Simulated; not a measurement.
**ZnNi: magnetic order and moments**

The task, for ZnNi: make a base run at the listed cell, then find which magnetic order is lowest.

Program: an electronic-structure code. Level of theory: DFT PBE, scalar-relativistic, plane waves, PAW for the base; runs at other levels say so in their headings and inputs. These are calculated values, not measurements.

1 further run of the same task is left out (for a known fault of the program).

## Step 1: The system as given

The structure is tetragonal, space group P4/mmm (No. 123). Conventional cell: a = 2.754 Å, b = 2.754 Å, c = 3.214 Å, α = 90.00°, β = 90.00°, γ = 90.00°. Around Zn (site symmetry 4/mmm) lie 8 Ni at 2.52 Å and 4 Zn at 2.75 Å. Ni (site symmetry 4/mmm) has 8 Zn at 2.52 Å and 4 Ni at 2.75 Å in its first shell of neighbours.

Coordinates:

```
CELL_PARAMETERS angstrom
2.75418 0.00000 0.00000
0.00000 2.75418 0.00000
0.00000 0.00000 3.21400
ATOMIC_POSITIONS crystal
Zn 0.50000 0.50000 0.50000
Ni 0.00000 0.00000 0.00000
```

Source of the structure: the Crystallography Open Database. It is taken as it stands there.

## Step 2: Probe: one point at the start

input.yaml reads:

```yaml
crystal:
  lattice:
    - [2.7541809127, 0.0, 0.0]
    - [0.0, 2.7541809127, 0.0]
    - [0.0, 0.0, 3.214]
  atoms:
    - { symbol: Zn, position: [0.5, 0.5, 0.5] }
    - { symbol: Ni, position: [0.0, 0.0, 0.0], spin: 2.0 }
basis:
  ecutwfc: 420
kpoints:
  mp_grid: { grid: [6, 6, 6] }
hamiltonian:
  xc: pbe
scf:
  occupations: { method: gaussian, width: 0.1 }
output:
  forces: true
  stress: true
  eigenvalues: true
  populations: true
magnetization:
  spin_polarized: true
```

Run with:

```console
$ dft run input.yaml --threads 1 --pin off --max-ram 2560MiB --backend cpu --events-out ev --progress --plain --runs-dir out
```

Log, shortened:

```text
Warning: RAYON_NUM_THREADS=1 ignored (pool sized by the plan → 1); use --threads N
[...]
Pseudopotentials: kind: paw
Pseudopotential: Zn, paw, valence charge 12, recommended cutoff 420 eV (normal), Zn.paw
Pseudopotential: Ni, paw, valence charge 18, recommended cutoff 420 eV (normal), Ni.paw
Functional definition: PBE
[...]
Crystal: 2 atoms, lattice volume = 24.380 Å³
Basis set: ecut = 420 eV, 495 PW (Γ), exchange–correlation on 40×40×48 points (8 copies of the dense FFT grid, shifted against one another)
Bands: 20, of which v1, the nominal top of the filled ones, is band 15 counted from 1 (14 counted from 0)
Symmetry: 16 space group operations
Space group: P4/mmm (ITA 123), of the structure as read, at distance tolerance 2.9e-5 Å
Magnetic group: BNS 123.339 (UNI 999), of the structure as read, at distance tolerance 2.9e-5 Å
k-points: 40 of 216
[...]
Starting moments: Σ|m| = 2 μB on 1 of 2 sites
[...]
SCF iter   1: F=—  HF=-9158.200398 eV  |F-HF|=—  |Δ(HF+E_count)|=         —  Δρ=1.68e-1 (↑1.43e-1 ↓1.68e-1)  dr2=1.58e0  dr2_m=5.07e0  M=0.335 μB ∫|m|=0.416 μB  β_m=0.30  ethr=3.10e-3  ⟨swp⟩=5.1  Hψ=6562  notcnv=0
[...]
SCF iter  12: F=-9159.237021 eV  HF=-9159.237021 eV  |F-HF|=3.64e-11  |Δ(HF+E_count)|=  5.46e-11  Δρ=2.92e-7 (↑2.03e-7 ↓2.92e-7)  dr2=3.42e-11  dr2_m=1.63e-12  M=-0.000 μB ∫|m|=0.000 μB  ethr=2.67e-12  ⟨swp⟩=5.1  Hψ=5568  notcnv=0
[...]
the search or the solves at the SCF's close seem to have found levels that the self-consistency loop had missed (the run counts 1). By its estimate they hold under 1e-12 electrons; where the run keeps them, the occupations were computed again with them
WARN: the starting moments were not kept: the SCF closed with an absolute magnetisation of 1.5e-6 μB, where they sum to 2 μB in size (1 site). That is at most 0.1 of that sum. Measured as dr2_m measures the in/out step, that magnetisation stands 1.5e-12 eV from none, at or under the [...]
SCF converged after 12 iterations
Magnetization: -0.0000 μB (15.0000 up, 15.0000 down)
Absolute magnetization: 0.0000 μB (∫|ρ↑−ρ↓|, with the PAW one-centre terms)
Spin contamination: 0.0000 ħ² per cell (⟨S²⟩ above its minimum at these occupations)
Per-site moments (μB) at R_I (Å): [(-4.4708353453678505e-8, 1.041528212920893), (3.350225642986975e-7, 1.041528212920893)]
Free energy (F): -9159.237021 eV
[...]
E sigma→0 (E₀):  -9159.234166 eV
Entropy (-TS):   -0.005710 eV (-2.855 meV/atom)
Fermi energy:    14.819570 eV
[...]
--- Forces (eV/Å), atoms counted from 1 ---
  atom   1  Zn     0.00000000     0.00000000     0.00000000
  atom   2  Ni    -0.00000000     0.00000000     0.00000000
[...]
--- Stress (GPa, compression-positive) ---
       -1.686064       0.000000       0.000000
        0.000000      -1.686064       0.000000
        0.000000       0.000000      -0.008376
  P = ⅓ Tr σ = -1.1268 GPa (-11.268 kbar)
--- Band table (eV; the first three rows and the last of 80) ---
  k-point 0 ↑: bands = ["-88.0236", "-48.4408", "-48.4149", "-48.4149", "4.8306", "7.2620", "7.3471", "8.0792", "8.0792", "8.2316", "12.5783", "12.7496", "13.9385", "13.9385", "14.1307", "18.6515", "23.9537", "23.9537", "24.5210", "28.8400"]
[...]
--- Löwdin populations: 2 sites ---
  site symbol       q [e]    m [muB]
     0     Zn     11.2013    -0.0000
     1     Ni     18.1401     0.0000
  spilling = 0.021954 (of n_electrons = 30.000000)
```

Run time: 3.9 s. Hardware: 1 thread of Intel Xeon at 2.60GHz (Ice Lake), shared host; peak memory 0.39 GiB.

Per atom:

```csv
atom,Löwdin electrons
Zn1,11.20
Ni2,18.14
```

The Löwdin counts miss 0.66 of the 30 electrons, which the atomic orbitals do not span, so they are no charges.

Read-out: pressure -1.1 GPa, largest force 0.00 eV/Å, gap on this mesh none (metal). By this gap the next run takes a mesh of 16×16×14.

## Step 3: Base run on a denser mesh

input.yaml reads:

```yaml
crystal:
  lattice:
    - [2.7541809127, 0.0, 0.0]
    - [0.0, 2.7541809127, 0.0]
    - [0.0, 0.0, 3.214]
  atoms:
    - { symbol: Zn, position: [0.5, 0.5, 0.5] }
    - { symbol: Ni, position: [0.0, 0.0, 0.0] }
basis:
  ecutwfc: 420
kpoints:
  mp_grid: { grid: [16, 16, 14] }
hamiltonian:
  xc: pbe
scf:
  occupations: { method: gaussian, width: 0.1 }
output:
  forces: true
  stress: true
  eigenvalues: true
  populations: true
```

Run with:

```console
$ dft run input.yaml --threads 1 --pin off --max-ram 2560MiB --backend cpu --events-out ev --progress --plain --runs-dir out
```

Log, shortened:

```text
Warning: RAYON_NUM_THREADS=1 ignored (pool sized by the plan → 1); use --threads N
[...]
[... 4 set-up lines as earlier in the session ...]
[...]
Crystal: 2 atoms, lattice volume = 24.380 Å³
Basis set: ecut = 420 eV, 495 PW (Γ), exchange–correlation on 40×40×48 points (8 copies of the dense FFT grid, shifted against one another)
Bands: 19, of which v1, the nominal top of the filled ones, is band 15 counted from 1 (14 counted from 0)
[... 2 set-up lines as earlier in the session ...]
k-points: 360 of 3584
[...]
SCF iter   1: F=—  HF=-9159.251764 eV  |F-HF|=—  |Δ(HF+E_count)|=         —  Δρ=5.47e-3  dr2=3.88e-3  ethr=1.77e-3  ⟨swp⟩=5.3  Hψ=29741  notcnv=0
[...]
SCF converged after 6 iterations
Free energy (F): -9159.251848 eV
[...]
E sigma→0 (E₀):  -9159.250274 eV
Entropy (-TS):   -0.003147 eV (-1.574 meV/atom)
Fermi energy:    14.842681 eV
[...]
--- Forces (eV/Å), atoms counted from 1 ---
  atom   1  Zn     0.00000000    -0.00000000     0.00000000
  atom   2  Ni    -0.00000000     0.00000000     0.00000000
[...]
--- Stress (GPa, compression-positive) ---
       -1.823850       0.000000       0.000000
        0.000000      -1.823850       0.000000
        0.000000       0.000000      -0.561940
  P = ⅓ Tr σ = -1.4032 GPa (-14.032 kbar)
--- Band table (eV; the first three rows and the last of 360) ---
  k-point 0: bands = ["-88.0165", "-48.4312", "-48.4094", "-48.4094", "4.8303", "7.2551", "7.3397", "8.0708", "8.0708", "8.2237", "12.5829", "12.7555", "13.9447", "13.9447", "14.1342", "18.6512", "23.9530", "23.9530", "24.5216"]
[...]
--- Löwdin populations: 2 sites ---
  site symbol       q [e]
     0     Zn     11.1945
     1     Ni     18.1401
  spilling = 0.022180 (of n_electrons = 30.000000)
```

Run time: 8.4 s. Hardware: 1 thread of Intel Xeon at 2.60GHz (Ice Lake), shared host; peak memory 0.5 GiB.

By site:

```csv
atom,Löwdin electrons
Zn1,11.19
Ni2,18.14
```

The Löwdin counts miss 0.67 of the 30 electrons, which the atomic orbitals do not span, so they are no charges.

This run gives -4579.6251 eV/atom at zero smearing, pressure -1.40 GPa and no gap on the mesh.

## Step 4: Magnetic start: large parallel starting moments

input.yaml: that of step 3 with these lines changed.

```diff
@@ -7,3 +7,3 @@
     - { symbol: Zn, position: [0.5, 0.5, 0.5] }
-    - { symbol: Ni, position: [0.0, 0.0, 0.0] }
+    - { symbol: Ni, position: [0.0, 0.0, 0.0], spin: 3.5 }
 basis:
@@ -16,2 +16,3 @@
   occupations: { method: gaussian, width: 0.1 }
+  lower_state_search: "off"
 output:
@@ -21 +22,3 @@
   populations: true
+magnetization:
+  spin_polarized: true
```

Run with:

```console
$ dft run input.yaml --threads 1 --pin off --max-ram 2560MiB --backend cpu --events-out ev --progress --plain --runs-dir out
```

Log, shortened:

```text
Warning: RAYON_NUM_THREADS=1 ignored (pool sized by the plan → 1); use --threads N
[...]
[... 4 set-up lines as earlier in the session ...]
[...]
Crystal: 2 atoms, lattice volume = 24.380 Å³
Basis set: ecut = 420 eV, 495 PW (Γ), exchange–correlation on 40×40×48 points (8 copies of the dense FFT grid, shifted against one another)
Bands: 21, of which v1, the nominal top of the filled ones, is band 15 counted from 1 (14 counted from 0)
[... 2 set-up lines as earlier in the session ...]
Magnetic group: BNS 123.339 (UNI 999), of the structure as read, at distance tolerance 2.9e-5 Å
k-points: 360 of 3584
[...]
Starting moments: Σ|m| = 3.5 μB on 1 of 2 sites
[...]
WARN: the starting moments were not kept: the SCF closed with an absolute magnetisation of 1.7e-6 μB, where they sum to 3.5 μB in size (1 site). That is at most 0.1 of that sum. Measured as dr2_m measures the in/out step, that magnetisation stands 9.5e-13 eV from none, at or under the [...]
SCF converged after 17 iterations
Magnetization: 0.0000 μB (15.0000 up, 15.0000 down)
Absolute magnetization: 0.0000 μB (∫|ρ↑−ρ↓|, with the PAW one-centre terms)
Spin contamination: 0.0000 ħ² per cell (⟨S²⟩ above its minimum at these occupations)
Per-site moments (μB) at R_I (Å): [(1.89726065030603e-8, 1.041528212920893), (1.1622231752021874e-7, 1.041528212920893)]
Free energy (F): -9159.251848 eV
[...]
E sigma→0 (E₀):  -9159.250274 eV
Entropy (-TS):   -0.003147 eV (-1.574 meV/atom)
Fermi energy:    14.842673 eV
[...]
--- Forces (eV/Å), atoms counted from 1 ---
  atom   1  Zn     0.00000000    -0.00000000     0.00000000
  atom   2  Ni     0.00000000     0.00000000     0.00000000
[...]
--- Stress (GPa, compression-positive) ---
       -1.824003       0.000000       0.000000
        0.000000      -1.824003       0.000000
        0.000000       0.000000      -0.561998
  P = ⅓ Tr σ = -1.4033 GPa (-14.033 kbar)
--- Band table (eV; the first three rows and the last of 720) ---
[... band rows left out ...]
[...]
--- Löwdin populations: 2 sites ---
  site symbol       q [e]    m [muB]
     0     Zn     11.1945     0.0000
     1     Ni     18.1401     0.0000
  spilling = 0.022180 (of n_electrons = 30.000000)
```

Wall time 36 s (1 thread of Intel Xeon at 2.60GHz (Ice Lake), shared host); peak memory 0.57 GiB.

This run gives -4579.6251 eV/atom at zero smearing, pressure -1.40 GPa and no gap on the mesh. The moments have vanished. The log warns that the starting moments were lost.

## Step 5: Start: antiferromagnetic, doubled cell, propagation vector (0, 0, 1/2)

input.yaml reads:

```yaml
crystal:
  lattice:
    - [2.7541809127, 0.0, 0.0]
    - [0.0, 2.7541809127, 0.0]
    - [0.0, 0.0, 6.428]
  atoms:
    - { symbol: Zn, position: [0.5, 0.5, 0.25] }
    - { symbol: Ni, position: [0.0, 0.0, 0.0], spin: 2.0 }
    - { symbol: Zn, position: [0.5, 0.5, 0.75] }
    - { symbol: Ni, position: [0.0, 0.0, 0.5], spin: -2.0 }
basis:
  ecutwfc: 420
kpoints:
  mp_grid: { grid: [16, 16, 7] }
hamiltonian:
  xc: pbe
scf:
  occupations: { method: gaussian, width: 0.1 }
  lower_state_search: "off"
output:
  forces: true
  stress: true
  eigenvalues: true
  populations: true
magnetization:
  spin_polarized: true
```

Run with:

```console
$ dft run input.yaml --threads 1 --pin off --max-ram 2560MiB --backend cpu --events-out ev --progress --plain --runs-dir out
```

Log, shortened:

```text
Warning: RAYON_NUM_THREADS=1 ignored (pool sized by the plan → 1); use --threads N
[...]
[... 4 set-up lines as earlier in the session ...]
[...]
Crystal: 4 atoms, lattice volume = 48.760 Å³
Basis set: ecut = 420 eV, 969 PW (Γ), exchange–correlation on 40×40×90 points (8 copies of the dense FFT grid, shifted against one another)
Bands: 39, of which v1, the nominal top of the filled ones, is band 30 counted from 1 (29 counted from 0)
[... 1 set-up line as earlier in the session ...]
Space group: P4/mmm (ITA 123), of the structure as read, at distance tolerance 3.7e-5 Å
Magnetic group: BNS 123.348 (UNI 1008), of the structure as read, at distance tolerance 3.7e-5 Å
k-points: 180 of 1792
[...]
Starting moments: Σ|m| = 4 μB on 2 of 4 sites
Starting magnetic order: antiferromagnet; a translation exchanges its spin sublattices: spin-degenerate at every k-point
[...]
WARN: the starting moments were not kept: the SCF closed with an absolute magnetisation of 1.4e-5 μB, where they sum to 4 μB in size (2 sites). That is at most 0.1 of that sum. Measured as dr2_m measures the in/out step, that magnetisation stands 1.4e-10 eV from none, at or under the [...]
Per-site moments (μB) at R_I (Å): [(-2.1010806144479826e-9, 1.041528212920893), (-3.878962747366948e-6, 1.041528212920893), (-2.101080460314097e-9, 1.0415282129208927), (3.9091870299064464e-6, 1.0415282129208927)]
Free energy (F): -18318.503695 eV
[...]
E sigma→0 (E₀):  -18318.500548 eV
Entropy (-TS):   -0.006295 eV (-1.574 meV/atom)
Fermi energy:    14.842666 eV
[...]
--- Forces (eV/Å), atoms counted from 1 ---
  atom   1  Zn     0.00000000     0.00000000    -0.00000210
  atom   2  Ni    -0.00000000     0.00000000     0.00000000
  atom   3  Zn     0.00000000     0.00000000     0.00000210
  atom   4  Ni     0.00000000    -0.00000000     0.00000000
[...]
--- Stress (GPa, compression-positive) ---
       -1.823890       0.000000       0.000000
        0.000000      -1.823890       0.000000
        0.000000       0.000000      -0.561909
  P = ⅓ Tr σ = -1.4032 GPa (-14.032 kbar)
--- Band table (eV; the first three rows and the last of 360) ---
[...]
--- Löwdin populations: 4 sites ---
  site symbol       q [e]    m [muB]
     0     Zn     11.1945     0.0000
     1     Ni     18.1401    -0.0000
     2     Zn     11.1945     0.0000
     3     Ni     18.1401     0.0000
  spilling = 0.022180 (of n_electrons = 60.000000)
```

It took 57 s on 1 thread of Intel Xeon at 2.60GHz (Ice Lake), shared host; peak memory 0.75 GiB.

Result: -4579.6251 eV/atom at zero smearing, pressure -1.40 GPa and no gap on the mesh. The moments have vanished. The log warns that the starting moments were lost.

## Step 6: Which state is lowest

All runs keep the base geometry. A propagation vector, in units of the reciprocal vectors, doubles the cell. Energies are extrapolated to zero smearing. Site moments are spin moments in atom-centred spheres that scale with the neighbour distance.

```csv
start,ends,energy above the lowest (meV/atom),site moments (μB),gap on the mesh (eV),pressure (GPa),CPU time
no spin,non-magnetic (imposed),0.00,none,metal,-1.4,8.5 s
large parallel starting moments,non-magnetic,0.00,none over 0.05,metal,-1.4,36 s
"antiferromagnetic, doubled cell, propagation vector (0, 0, 1/2)",non-magnetic,0.00,none over 0.05,metal,-1.4,57 s
```

## Step 7: Magnetic start with r2SCAN: no spin polarisation

input.yaml reads:

```yaml
crystal:
  lattice:
    - [2.7541809127, 0.0, 0.0]
    - [0.0, 2.7541809127, 0.0]
    - [0.0, 0.0, 3.214]
  atoms:
    - { symbol: Zn, position: [0.5, 0.5, 0.5] }
    - { symbol: Ni, position: [0.0, 0.0, 0.0] }
basis:
  ecutwfc: 500
kpoints:
  mp_grid: { grid: [16, 16, 14] }
hamiltonian:
  xc: r2scan
scf:
  occupations: { method: gaussian, width: 0.1 }
  lower_state_search: "off"
output:
  forces: true
  stress: true
  eigenvalues: true
```

Run with:

```console
$ dft run input.yaml --threads 1 --pin off --max-ram 2560MiB --backend cpu --events-out ev --progress --plain --runs-dir out
```

Log, shortened:

```text
Warning: RAYON_NUM_THREADS=1 ignored (pool sized by the plan → 1); use --threads N
[...]
[... 1 set-up line as earlier in the session ...]
Pseudopotential: Zn, paw, valence charge 12, recommended cutoff 500 eV (meta_gga), Zn.paw
Pseudopotential: Ni, paw, valence charge 18, recommended cutoff 500 eV (meta_gga), Ni.paw
Functional definition: r2SCAN
[...]
Crystal: 2 atoms, lattice volume = 24.380 Å³
Basis set: ecut = 500 eV, 611 PW (Γ), exchange–correlation on 96×96×96 points (64 copies of the dense FFT grid, shifted against one another)
Bands: 19, of which v1, the nominal top of the filled ones, is band 15 counted from 1 (14 counted from 0)
[... 2 set-up lines as earlier in the session ...]
k-points: 360 of 3584
[...]
SCF iter   1: F=-9171.390394 eV  HF=-9171.387930 eV  |F-HF|=2.46e-3  |Δ(HF+E_count)|=         —  Δρ=2.43e-2  dr2=7.66e-2  dr2_τ=4.00e-2  ethr=1.77e-3  ⟨swp⟩=5.3  Hψ=33006  notcnv=0
[...]
SCF iter   9: F=-9171.436535 eV  HF=-9171.436535 eV  |F-HF|=7.81e-9  |Δ(HF+E_count)|=   7.77e-9  Δρ=7.22e-6  dr2=7.68e-9  dr2_τ=4.04e-11  ethr=4.48e-11  ⟨swp⟩=3.0  Hψ=26969  notcnv=0
[...]
SCF converged after 9 iterations
Free energy (F): -9171.436535 eV
[...]
E sigma→0 (E₀):  -9171.435061 eV
Entropy (-TS):   -0.002948 eV (-1.474 meV/atom)
Fermi energy:    14.624118 eV
[...]
--- Forces (eV/Å), atoms counted from 1 ---
  atom   1  Zn     0.00000000    -0.00000000     0.00000000
  atom   2  Ni    -0.00000000     0.00000000     0.00000000
[...]
--- Stress (GPa, compression-positive) ---
       -8.123949       0.000000       0.000000
        0.000000      -8.123949       0.000000
        0.000000       0.000000      -7.582688
  P = ⅓ Tr σ = -7.9435 GPa (-79.435 kbar)
--- Band table (eV; the first three rows and the last of 360) ---
  k-point 0: bands = ["-91.8448", "-50.7820", "-50.7604", "-50.7604", "4.2303", "6.7489", "6.8311", "7.5983", "7.5983", "7.7490", "12.3423", "12.4712", "13.6837", "13.6837", "13.8355", "18.6826", "24.2858", "24.2858", "24.6837"]
[...]
```

Wall time 29 s (1 thread of Intel Xeon at 2.60GHz (Ice Lake), shared host); peak memory 0.58 GiB.

This run gives -4585.7175 eV/atom at zero smearing, pressure -7.94 GPa and no gap on the mesh.

## Step 8: Magnetic start with r2SCAN: large parallel starting moments

input.yaml: that of step 7 with these lines changed.

```diff
@@ -7,3 +7,3 @@
     - { symbol: Zn, position: [0.5, 0.5, 0.5] }
-    - { symbol: Ni, position: [0.0, 0.0, 0.0] }
+    - { symbol: Ni, position: [0.0, 0.0, 0.0], spin: 3.5 }
 basis:
@@ -21 +21,4 @@
   eigenvalues: true
+  populations: true
+magnetization:
+  spin_polarized: true
```

Run with:

```console
$ dft run input.yaml --threads 1 --pin off --max-ram 2560MiB --backend cpu --events-out ev --progress --plain --runs-dir out
```

Log, shortened:

```text
Warning: RAYON_NUM_THREADS=1 ignored (pool sized by the plan → 1); use --threads N
[...]
[... 4 set-up lines as earlier in the session ...]
[...]
Crystal: 2 atoms, lattice volume = 24.380 Å³
Basis set: ecut = 500 eV, 611 PW (Γ), exchange–correlation on 96×96×96 points (64 copies of the dense FFT grid, shifted against one another)
Bands: 21, of which v1, the nominal top of the filled ones, is band 15 counted from 1 (14 counted from 0)
[... 2 set-up lines as earlier in the session ...]
Magnetic group: BNS 123.339 (UNI 999), of the structure as read, at distance tolerance 2.9e-5 Å
k-points: 360 of 3584
[...]
Starting moments: Σ|m| = 3.5 μB on 1 of 2 sites
[...]
WARN: the starting moments were not kept: the SCF closed with an absolute magnetisation of 1.8e-5 μB, where they sum to 3.5 μB in size (1 site). That is at most 0.1 of that sum. Measured as dr2_m measures the in/out step, that magnetisation stands 4.8e-10 eV from none, at or under the [...]
SCF converged after 28 iterations
Magnetization: 0.0000 μB (15.0000 up, 15.0000 down)
Absolute magnetization: 0.0000 μB (∫|ρ↑−ρ↓|, with the PAW one-centre terms)
Spin contamination: 0.0000 ħ² per cell (⟨S²⟩ above its minimum at these occupations)
Per-site moments (μB) at R_I (Å): [(-8.332242390609988e-7, 1.041528212920893), (1.1590019217425054e-5, 1.041528212920893)]
Free energy (F): -9171.436535 eV
[...]
E sigma→0 (E₀):  -9171.435061 eV
Entropy (-TS):   -0.002948 eV (-1.474 meV/atom)
Fermi energy:    14.624086 eV
[...]
--- Forces (eV/Å), atoms counted from 1 ---
  atom   1  Zn     0.00000000    -0.00000000     0.00000000
  atom   2  Ni    -0.00000000     0.00000000     0.00000000
[...]
--- Stress (GPa, compression-positive) ---
       -8.123643       0.000000       0.000000
        0.000000      -8.123643       0.000000
        0.000000       0.000000      -7.582434
  P = ⅓ Tr σ = -7.9432 GPa (-79.432 kbar)
--- Band table (eV; the first three rows and the last of 720) ---
[... band rows left out ...]
[...]
--- Löwdin populations: 2 sites ---
  site symbol       q [e]    m [muB]
     0     Zn     11.1862     0.0000
     1     Ni     18.1451     0.0000
  spilling = 0.022292 (of n_electrons = 30.000000)
```

Wall time 2.4 min (1 thread of Intel Xeon at 2.60GHz (Ice Lake), shared host); peak memory 0.74 GiB.

This run gives -4585.7175 eV/atom at zero smearing, pressure -7.94 GPa and no gap on the mesh. The moments have vanished. The log warns that the starting moments were lost; that the state wasn't tested for a lower one.

## Step 9: The magnetic starts in order of energy with r2SCAN

All runs keep the base geometry. Energies are extrapolated to zero smearing. The moments by site are integrated in spheres around the atoms, sized by the neighbour distance.

```csv
start,ends,energy above the lowest (meV/atom),site moments (μB),gap on the mesh (eV),pressure (GPa),CPU time
no spin,non-magnetic (imposed),0.00,none,metal,-7.9,30 s
large parallel starting moments,non-magnetic,0.00,none over 0.05,metal,-7.9,2.5 min
```

## Step 10: Summary of results

| quantity | value |
| --- | --- |
| base run | pressure -1.4 GPa, largest force 0.00 eV/Å, no gap on the mesh |
| magnetic state | non-magnetic from all starts in the table |
| magnetic state with r2SCAN | non-magnetic from all starts in the table |

**Reading.** All starts in the table end without moments: as far as tried, the cell is non-magnetic at this level. No start in the table with r2SCAN keeps a moment. A spin-polarised run here lost its starting moments, which speaks against magnetism, though one start doesn't rule it out.
